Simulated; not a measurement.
# Al2O3: biaxial against axial strain

The task, for Al2O3: map the energy over biaxial and axial strain.

Program: an electronic-structure code. Level of theory: DFT r2SCAN, scalar-relativistic, plane waves, PAW. These are calculated values, not measurements.

1 further run of the same task is left out (set aside as unsound or not needed). Runs told in other sessions of the task aren't counted.

## (1) The starting structure

Symmetry: R3m, No. 160, trigonal system. The conventional cell has a = 3.003 Å, b = 3.003 Å, c = 17.340 Å, α = 90.00°, β = 90.00°, γ = 120.00°. Al (site symmetry 3m) is surrounded by 6 O at 1.96 to 1.98 Å. Around Al (site symmetry 3m) lie 5 O at 1.73 to 1.96 Å. Around O (site symmetry 3m) lie 3 Al at 1.73 Å. Around O (site symmetry 3m) lie 4 Al at 1.93 to 1.98 Å. Around O (site symmetry 3m) lie 4 Al at 1.96 Å.

Structure file:

```
Al O
1.0
     1.50139    0.86683    5.78003
    -1.50139    0.86683    5.78003
     0.00000   -1.73366    5.78003
Al O
2 3
Direct
  0.80695 0.80695 0.80695
  0.30668 0.30668 0.30668
  0.97195 0.97195 0.97195
  0.41787 0.41787 0.41787
  0.19355 0.19355 0.19355
```

It goes back to an entry of the Materials Project, which need not be the stable form.

This cell was relaxed beforehand with the same method: volume 9.03 Å³/atom, gap on the mesh 5.07 eV.

## (2) Zero of energy

Reference values: F = -2794.7808 eV; pressure 0.00 GPa; largest force 0.001 eV/Å; gap on the mesh 5.07 eV. It was computed beforehand with the settings of the runs below.

## (3) The scan: biaxial against axial strain

The cell is strained by p along both x and y and by q along z, with fractional coordinates fixed.

## (4) At p = -0.080, q = -0.080

input.yaml

```yaml
crystal:
  lattice:
    - [1.3812789758, 0.7974817885, 5.3176262298]
    - [-1.3812789758, 0.7974817885, 5.3176262298]
    - [0.0, -1.594963577, 5.3176262298]
  atoms:
    - { symbol: Al, position: [0.8069506709, 0.8069506709, 0.8069506709] }
    - { symbol: Al, position: [0.3066814007, 0.3066814007, 0.3066814007] }
    - { symbol: O, position: [0.971949662, 0.971949662, 0.971949662] }
    - { symbol: O, position: [0.4178672338, 0.4178672338, 0.4178672338] }
    - { symbol: O, position: [0.1935500127, 0.1935500127, 0.1935500127] }
basis:
  ecutwfc: 500
kpoints:
  mp_grid: { grid: [12, 12, 12] }
hamiltonian:
  xc: r2scan
scf:
  occupations: { method: gaussian, width: 0.05 }
output:
  forces: true
  stress: true
  eigenvalues: true
```

Started as:

```sh
> dft run input.yaml --threads 2 --pin off --max-ram 5120MiB --backend cpu --events-out ev --progress --plain --runs-dir out
```

The log of the run (excerpt; [...] marks lines left out):

```text
Warning: RAYON_NUM_THREADS=2 ignored (pool sized by the plan → 2); use --threads N
[...]
Pseudopotentials: kind: paw
Pseudopotential: Al, paw, valence charge 3, recommended cutoff 500 eV (meta_gga), Al.paw
Pseudopotential: O, paw, valence charge 6, recommended cutoff 500 eV (meta_gga), O.paw
Functional definition: r2SCAN
[...]
Crystal: 5 atoms, lattice volume = 35.146 Å³
Basis set: ecut = 500 eV, 877 PW (Γ), FFT grids on a1−a3, a2−a3, a3, exchange–correlation on 96×96×180 points (64 copies of the dense FFT grid, shifted against one another)
Bands: 17, of which v1, the nominal top of the filled ones, is band 12 counted from 1 (11 counted from 0)
Symmetry: 6 space group operations
Space group: R3m (ITA 160), of the structure as read, at distance tolerance 3.3e-5 Å
k-points: 189 of 1728 (time reversal used)
[...]
SCF iter   1: F=—  HF=-2792.012218 eV  |F-HF|=—  |Δ(HF+E_count)|=         —  Δρ=1.06e-2  dr2=3.01e-2  dr2_τ=6.07e-1  ethr=1.77e-3  ⟨swp⟩=6.5  Hψ=20158  notcnv=0
[...]
SCF iter   7: F=-2792.326338 eV  HF=-2792.326338 eV  |F-HF|=1.58e-8  |Δ(HF+E_count)|=   1.14e-7  Δρ=1.06e-5  dr2=2.62e-8  dr2_τ=4.58e-9  ethr=4.17e-10  ⟨swp⟩=6.2  Hψ=14286  notcnv=0
[...]
SCF converged after 7 iterations
Free energy (F): -2792.326338 eV
[...]
E sigma→0 (E₀):  -2792.326338 eV
Fermi energy:    14.809167 eV
[...]
--- Forces (eV/Å), atoms counted from 1 ---
  atom   1  Al     0.00000000    -0.00000000    -0.08269727
  atom   2  Al     0.00000000     0.00000000    -0.11689291
  atom   3  O      0.00000000     0.00000000    -0.05708355
  atom   4  O      0.00000000    -0.00000000    -0.68281460
  atom   5  O      0.00000000     0.00000000     0.93924051
[...]
--- Stress (GPa, compression-positive) ---
      102.151080       0.000000       0.000000
        0.000000     102.151080       0.000000
        0.000000       0.000000      85.433276
  P = ⅓ Tr σ = 96.5785 GPa (965.785 kbar)
--- Band table (eV; the first three rows and the last of 189) ---
  k-point 0: bands = ["-11.8354", "-9.4655", "-8.1230", "4.8592", "5.4275", "6.3023", "6.3023", "8.2662", "8.2662", "9.6534", "9.6534", "11.0669", "18.5514", "21.1888", "22.1950", "26.7900"]
[...]
```

Run time: 17 s. Hardware: 2 threads of Intel Xeon Platinum 8259CL at 2.50GHz (Skylake/Cascade Lake), shared host; peak memory 0.58 GiB.

## (5) Point p = -0.080, q = 0.000

input.yaml: that of step 4 with these lines changed.

```diff
@@ -2,5 +2,5 @@
   lattice:
-    - [1.3812789758, 0.7974817885, 5.3176262298]
-    - [-1.3812789758, 0.7974817885, 5.3176262298]
-    - [0.0, -1.594963577, 5.3176262298]
+    - [1.3812789758, 0.7974817885, 5.7800285107]
+    - [-1.3812789758, 0.7974817885, 5.7800285107]
+    - [0.0, -1.594963577, 5.7800285107]
   atoms:
```

Started as:

```sh
> dft run input.yaml --threads 2 --pin off --max-ram 5120MiB --backend cpu --events-out ev --progress --plain --runs-dir out
```

The log of the run (excerpt; [...] marks lines left out):

```text
[...]
SCF converged after 7 iterations
Free energy (F): -2793.287816 eV
[...]
E sigma→0 (E₀):  -2793.287816 eV
Fermi energy:    13.026931 eV
[...]
--- Forces (eV/Å), atoms counted from 1 ---
  atom   1  Al     0.00000000     0.00000000    -0.34519366
  atom   2  Al     0.00000000    -0.00000000     0.22747959
  atom   3  O      0.00000000     0.00000000    -0.08270556
  atom   4  O      0.00000000     0.00000000    -0.97490400
  atom   5  O      0.00000000    -0.00000000     1.17469353
[...]
--- Stress (GPa, compression-positive) ---
       80.714974       0.000000       0.000000
        0.000000      80.714974       0.000000
        0.000000       0.000000      20.398769
  P = ⅓ Tr σ = 60.6096 GPa (606.096 kbar)
--- Band table (eV; the first three rows and the last of 189) ---
  k-point 0: bands = ["-12.9102", "-10.6270", "-8.9445", "3.7894", "3.9122", "4.5338", "4.5338", "7.8350", "7.8350", "8.9050", "8.9050", "9.5217", "16.5321", "19.9085", "20.2492", "25.2595"]
[...]
```

It took 20 s on 2 threads of Intel Xeon Platinum 8259CL at 2.50GHz (Skylake/Cascade Lake), shared host; peak memory 0.59 GiB.

## (6) Point p = -0.080, q = 0.080

input.yaml: that of step 5 with these lines changed.

```diff
@@ -2,5 +2,5 @@
   lattice:
-    - [1.3812789758, 0.7974817885, 5.7800285107]
-    - [-1.3812789758, 0.7974817885, 5.7800285107]
-    - [0.0, -1.594963577, 5.7800285107]
+    - [1.3812789758, 0.7974817885, 6.2424307916]
+    - [-1.3812789758, 0.7974817885, 6.2424307916]
+    - [0.0, -1.594963577, 6.2424307916]
   atoms:
```

Started as:

```sh
> dft run input.yaml --threads 2 --pin off --max-ram 5120MiB --backend cpu --events-out ev --progress --plain --runs-dir out
```

The log of the run (excerpt; [...] marks lines left out):

```text
Warning: RAYON_NUM_THREADS=2 ignored (pool sized by the plan → 2); use --threads N
[...]
[... 4 set-up lines as earlier in the session ...]
[...]
Crystal: 5 atoms, lattice volume = 41.258 Å³
Basis set: ecut = 500 eV, 1019 PW (Γ), FFT grids on a1−a3, a2−a3, a3, exchange–correlation on 96×96×192 points (64 copies of the dense FFT grid, shifted against one another)
Bands: 17, of which v1, the nominal top of the filled ones, is band 12 counted from 1 (11 counted from 0)
[... 1 set-up line as earlier in the session ...]
Space group: R3m (ITA 160), of the structure as read, at distance tolerance 3.5e-5 Å
k-points: 189 of 1728 (time reversal used)
[...]
SCF converged after 7 iterations
Free energy (F): -2793.252330 eV
[...]
E sigma→0 (E₀):  -2793.252330 eV
Fermi energy:    11.420706 eV
[...]
--- Forces (eV/Å), atoms counted from 1 ---
  atom   1  Al     0.00000000     0.00000000    -0.44955510
  atom   2  Al     0.00000000     0.00000000     0.41966204
  atom   3  O      0.00000000     0.00000000    -0.12888922
  atom   4  O      0.00000000    -0.00000000    -0.36435496
  atom   5  O      0.00000000    -0.00000000     0.52344380
[...]
--- Stress (GPa, compression-positive) ---
       67.540347       0.000000       0.000000
        0.000000      67.540347      -0.000000
        0.000000      -0.000000     -21.138575
  P = ⅓ Tr σ = 37.9807 GPa (379.807 kbar)
--- Band table (eV; the first three rows and the last of 189) ---
  k-point 0: bands = ["-14.3888", "-11.1931", "-9.5516", "2.2575", "2.7648", "2.7648", "3.1569", "7.5529", "7.5529", "8.1794", "8.4038", "8.4038", "14.4372", "18.5409", "18.9626", "22.3579"]
[...]
```

It took 18 s on 2 threads of Intel Xeon Platinum 8259CL at 2.50GHz (Skylake/Cascade Lake), shared host; peak memory 0.6 GiB.

## (7) At p = 0.000, q = -0.080

input.yaml: that of step 6 with these lines changed.

```diff
@@ -2,5 +2,5 @@
   lattice:
-    - [1.3812789758, 0.7974817885, 6.2424307916]
-    - [-1.3812789758, 0.7974817885, 6.2424307916]
-    - [0.0, -1.594963577, 6.2424307916]
+    - [1.5013901911, 0.866828031, 5.3176262298]
+    - [-1.5013901911, 0.866828031, 5.3176262298]
+    - [0.0, -1.733656062, 5.3176262298]
   atoms:
```

Started as:

```sh
> dft run input.yaml --threads 2 --pin off --max-ram 5120MiB --backend cpu --events-out ev --progress --plain --runs-dir out
```

The log of the run (excerpt; [...] marks lines left out):

```text
[...]
SCF converged after 7 iterations
Free energy (F): -2794.324686 eV
[...]
E sigma→0 (E₀):  -2794.324686 eV
Fermi energy:    11.359469 eV
[...]
--- Forces (eV/Å), atoms counted from 1 ---
  atom   1  Al     0.00000000    -0.00000000     0.36858521
  atom   2  Al     0.00000000     0.00000000    -0.35287180
  atom   3  O      0.00000000    -0.00000000    -0.07066839
  atom   4  O      0.00000000    -0.00000000     0.72661430
  atom   5  O      0.00000000     0.00000000    -0.67189245
[...]
--- Stress (GPa, compression-positive) ---
       11.231427       0.000000       0.000000
        0.000000      11.231427      -0.000000
        0.000000      -0.000000      44.237964
  P = ⅓ Tr σ = 22.2336 GPa (222.336 kbar)
--- Band table (eV; the first three rows and the last of 189) ---
  k-point 0: bands = ["-12.6788", "-10.4594", "-9.7581", "3.1233", "4.1462", "4.8363", "4.8363", "5.9105", "5.9105", "7.1319", "7.1319", "8.6401", "14.0788", "17.4127", "18.0530", "22.2114"]
[...]
```

Run time: 21 s. Hardware: 2 threads of Intel Xeon Platinum 8259CL at 2.50GHz (Skylake/Cascade Lake), shared host; peak memory 0.6 GiB.

## (8) Point p = 0.000, q = 0.080

input.yaml: that of step 7 with these lines changed.

```diff
@@ -2,5 +2,5 @@
   lattice:
-    - [1.5013901911, 0.866828031, 5.3176262298]
-    - [-1.5013901911, 0.866828031, 5.3176262298]
-    - [0.0, -1.733656062, 5.3176262298]
+    - [1.5013901911, 0.866828031, 6.2424307916]
+    - [-1.5013901911, 0.866828031, 6.2424307916]
+    - [0.0, -1.733656062, 6.2424307916]
   atoms:
```

Started as:

```sh
> dft run input.yaml --threads 2 --pin off --max-ram 5120MiB --backend cpu --events-out ev --progress --plain --runs-dir out
```

The log of the run (excerpt; [...] marks lines left out):

```text
[...]
SCF converged after 8 iterations
Free energy (F): -2794.450594 eV
[...]
E sigma→0 (E₀):  -2794.450594 eV
Fermi energy:    8.584551 eV
[...]
--- Forces (eV/Å), atoms counted from 1 ---
  atom   1  Al     0.00000000     0.00000000    -0.18173406
  atom   2  Al     0.00000000     0.00000000     0.18640904
  atom   3  O      0.00000000     0.00000000     0.01343574
  atom   4  O      0.00000000    -0.00000000     0.24394103
  atom   5  O      0.00000000     0.00000000    -0.26182561
[...]
--- Stress (GPa, compression-positive) ---
       -5.581809       0.000000       0.000000
        0.000000      -5.581809       0.000000
        0.000000       0.000000     -27.190793
  P = ⅓ Tr σ = -12.7848 GPa (-127.848 kbar)
--- Band table (eV; the first three rows and the last of 189) ---
  k-point 0: bands = ["-14.5046", "-12.2813", "-11.0224", "1.6976", "1.7439", "1.9645", "1.9645", "5.1963", "5.1963", "5.9156", "5.9156", "6.3078", "10.8613", "14.4715", "15.0487", "19.6246"]
[...]
```

Wall time 23 s (2 threads of Intel Xeon Platinum 8259CL at 2.50GHz (Skylake/Cascade Lake), shared host); peak memory 0.63 GiB.

## (9) At p = 0.080, q = -0.080

input.yaml: that of step 8 with these lines changed.

```diff
@@ -2,5 +2,5 @@
   lattice:
-    - [1.5013901911, 0.866828031, 6.2424307916]
-    - [-1.5013901911, 0.866828031, 6.2424307916]
-    - [0.0, -1.733656062, 6.2424307916]
+    - [1.6215014064, 0.9361742735, 5.3176262298]
+    - [-1.6215014064, 0.9361742735, 5.3176262298]
+    - [0.0, -1.8723485469, 5.3176262298]
   atoms:
```

Started as:

```sh
> dft run input.yaml --threads 2 --pin off --max-ram 5120MiB --backend cpu --events-out ev --progress --plain --runs-dir out
```

The log of the run (excerpt; [...] marks lines left out):

```text
[...]
SCF converged after 8 iterations
Free energy (F): -2793.808748 eV
[...]
E sigma→0 (E₀):  -2793.808748 eV
Fermi energy:    8.533155 eV
[...]
--- Forces (eV/Å), atoms counted from 1 ---
  atom   1  Al     0.00000000     0.00000000     0.80546002
  atom   2  Al     0.00000000    -0.00000000    -0.51438798
  atom   3  O      0.00000000    -0.00000000    -0.24726194
  atom   4  O      0.00000000     0.00000000     1.29520293
  atom   5  O      0.00000000    -0.00000000    -1.33923635
[...]
--- Stress (GPa, compression-positive) ---
      -28.871338       0.000000       0.000000
        0.000000     -28.871338       0.000000
        0.000000       0.000000      17.610784
  P = ⅓ Tr σ = -13.3773 GPa (-133.773 kbar)
--- Band table (eV; the first three rows and the last of 189) ---
  k-point 0: bands = ["-13.4214", "-11.3202", "-11.1519", "1.6361", "2.9990", "3.6263", "3.6263", "4.1097", "4.1097", "5.2584", "5.2584", "6.6255", "10.4408", "14.5652", "14.7931", "18.5227"]
[...]
```

Run time: 28 s. Hardware: 2 threads of Intel Xeon Platinum 8259CL at 2.50GHz (Skylake/Cascade Lake), shared host; peak memory 0.62 GiB.

## (10) p = 0.080, q = 0.000

input.yaml: that of step 9 with these lines changed.

```diff
@@ -2,5 +2,5 @@
   lattice:
-    - [1.6215014064, 0.9361742735, 5.3176262298]
-    - [-1.6215014064, 0.9361742735, 5.3176262298]
-    - [0.0, -1.8723485469, 5.3176262298]
+    - [1.6215014064, 0.9361742735, 5.7800285107]
+    - [-1.6215014064, 0.9361742735, 5.7800285107]
+    - [0.0, -1.8723485469, 5.7800285107]
   atoms:
```

Started as:

```sh
> dft run input.yaml --threads 2 --pin off --max-ram 5120MiB --backend cpu --events-out ev --progress --plain --runs-dir out
```

The log of the run (excerpt; [...] marks lines left out):

```text
Warning: RAYON_NUM_THREADS=2 ignored (pool sized by the plan → 2); use --threads N
[...]
[... 4 set-up lines as earlier in the session ...]
[...]
Crystal: 5 atoms, lattice volume = 52.645 Å³
Basis set: ecut = 500 eV, 1311 PW (Γ), FFT grids on a1−a3, a2−a3, a3, exchange–correlation on 96×96×180 points (64 copies of the dense FFT grid, shifted against one another)
Bands: 17, of which v1, the nominal top of the filled ones, is band 12 counted from 1 (11 counted from 0)
[... 1 set-up line as earlier in the session ...]
Space group: R3m (ITA 160), of the structure as read, at distance tolerance 3.7e-5 Å
k-points: 189 of 1728 (time reversal used)
[...]
SCF converged after 8 iterations
Free energy (F): -2793.832985 eV
[...]
E sigma→0 (E₀):  -2793.832985 eV
Fermi energy:    7.388498 eV
[...]
--- Forces (eV/Å), atoms counted from 1 ---
  atom   1  Al    -0.00000000     0.00000000     0.31991587
  atom   2  Al     0.00000000    -0.00000000    -0.13380529
  atom   3  O      0.00000000    -0.00000000    -0.06385744
  atom   4  O      0.00000000     0.00000000     0.30593428
  atom   5  O      0.00000000    -0.00000000    -0.42862492
[...]
--- Stress (GPa, compression-positive) ---
      -34.783081       0.000000       0.000000
        0.000000     -34.783081       0.000000
       -0.000000       0.000000     -12.803074
  P = ⅓ Tr σ = -27.4564 GPa (-274.564 kbar)
--- Band table (eV; the first three rows and the last of 189) ---
  k-point 0: bands = ["-13.8861", "-12.4092", "-11.8145", "1.0222", "2.0459", "2.5580", "2.5580", "3.7073", "3.7073", "4.5158", "4.5158", "5.6577", "9.1193", "12.9441", "13.1678", "17.5327"]
[...]
```

Wall time 28 s (2 threads of Intel Xeon Platinum 8259CL at 2.50GHz (Skylake/Cascade Lake), shared host); peak memory 0.6 GiB.

## (11) At p = 0.080, q = 0.080

input.yaml: that of step 10 with these lines changed.

```diff
@@ -2,5 +2,5 @@
   lattice:
-    - [1.6215014064, 0.9361742735, 5.7800285107]
-    - [-1.6215014064, 0.9361742735, 5.7800285107]
-    - [0.0, -1.8723485469, 5.7800285107]
+    - [1.6215014064, 0.9361742735, 6.2424307916]
+    - [-1.6215014064, 0.9361742735, 6.2424307916]
+    - [0.0, -1.8723485469, 6.2424307916]
   atoms:
```

Started as:

```sh
> dft run input.yaml --threads 2 --pin off --max-ram 5120MiB --backend cpu --events-out ev --progress --plain --runs-dir out
```

The log of the run (excerpt; [...] marks lines left out):

```text
Warning: RAYON_NUM_THREADS=2 ignored (pool sized by the plan → 2); use --threads N
[...]
[... 4 set-up lines as earlier in the session ...]
[...]
Crystal: 5 atoms, lattice volume = 56.856 Å³
Basis set: ecut = 500 eV, 1445 PW (Γ), FFT grids on a1−a3, a2−a3, a3, exchange–correlation on 96×96×192 points (64 copies of the dense FFT grid, shifted against one another)
Bands: 17, of which v1, the nominal top of the filled ones, is band 12 counted from 1 (11 counted from 0)
[... 1 set-up line as earlier in the session ...]
Space group: R3m (ITA 160), of the structure as read, at distance tolerance 3.8e-5 Å
k-points: 189 of 1728 (time reversal used)
[...]
SCF converged after 8 iterations
Free energy (F): -2793.247699 eV
[...]
E sigma→0 (E₀):  -2793.247699 eV
Fermi energy:    6.290561 eV
[...]
--- Forces (eV/Å), atoms counted from 1 ---
  atom   1  Al     0.00000000     0.00000000     0.04585259
  atom   2  Al     0.00000000     0.00000000     0.06481211
  atom   3  O      0.00000000     0.00000000     0.01956162
  atom   4  O      0.00000000     0.00000000     0.33463403
  atom   5  O      0.00000000    -0.00000000    -0.46481791
[...]
--- Stress (GPa, compression-positive) ---
      -36.771515       0.000000       0.000000
        0.000000     -36.771515       0.000000
        0.000000       0.000000     -30.200895
  P = ⅓ Tr σ = -34.5813 GPa (-345.813 kbar)
--- Band table (eV; the first three rows and the last of 189) ---
  k-point 0: bands = ["-14.6258", "-13.1721", "-12.2953", "0.5279", "1.1423", "1.3711", "1.3711", "3.4169", "3.4169", "4.0268", "4.0268", "4.7438", "7.8373", "11.3647", "12.1156", "16.4975"]
[...]
```

Run time: 27 s. Hardware: 2 threads of Intel Xeon Platinum 8259CL at 2.50GHz (Skylake/Cascade Lake), shared host; peak memory 0.63 GiB.

(Continued in part 2 of 2.)
